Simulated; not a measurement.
InPt: the effect of functional

InPt:

```xyz
2
Lattice="1.5824 0.9136 4.3286 -1.5824 0.9136 4.3286 0.0000 -1.8272 4.3286" Properties=species:S:1:pos:R:3 pbc="T T T"
Pt    0.0000    0.0000    0.0000
In    0.0000    0.0000    6.4930
```

The cell comes from a database or a generator and needn't be the stable form of this composition.

Alike in all runs:

```yaml
Program: an electronic-structure code
Task: projected density of states
Potentials_or_basis: built-in PAW
k_mesh: 6 × 6 × 6
Occupations: fermi-dirac, width 0.05 eV
Spin: no spin polarisation
```

Q: One run gave: pressure -10.1 GPa. Which functional did it use?
A. LDA
B. r2SCAN
C. HSE06
D. PBEsol
E. PBE0

A: A.

```tsv
functional	cutoff	pressure (GPa)
LDA	420 eV (not typed: the program's choice for these potentials)	-10.1
PBEsol	420 eV (not typed: the program's choice for these potentials)	-6.5
r2SCAN	500 eV (not typed: the program's choice for these potentials)	-4.1
HSE06	420 eV (not typed: the program's choice for these potentials)	-4.4
PBE0	420 eV (not typed: the program's choice for these potentials)	-4.4
r2SCAN0	500 eV (not typed: the program's choice for these potentials)	-6.8
```

Caveats: all runs use coarse meshes; the PAW data sets come from PBE, with cores solved anew for the run's functional, which leaves a small shift of forces and pressure; the density of states is complete only up to the lowest level of the last band computed; the thresholds are loose for stress (some runs).

Time and hardware: 6 timed runs behind this (inputs of 2 atoms) took 2.6 to 57 s of wall time each (median 21 s), on 2 threads of Arm Neoverse V1. Launch command: `dft run input.yaml --threads 2 --pin off --max-ram 5632MiB --backend cpu --events-out ev --progress --plain --runs-dir out`. The hosts were shared, and the program was a development build.
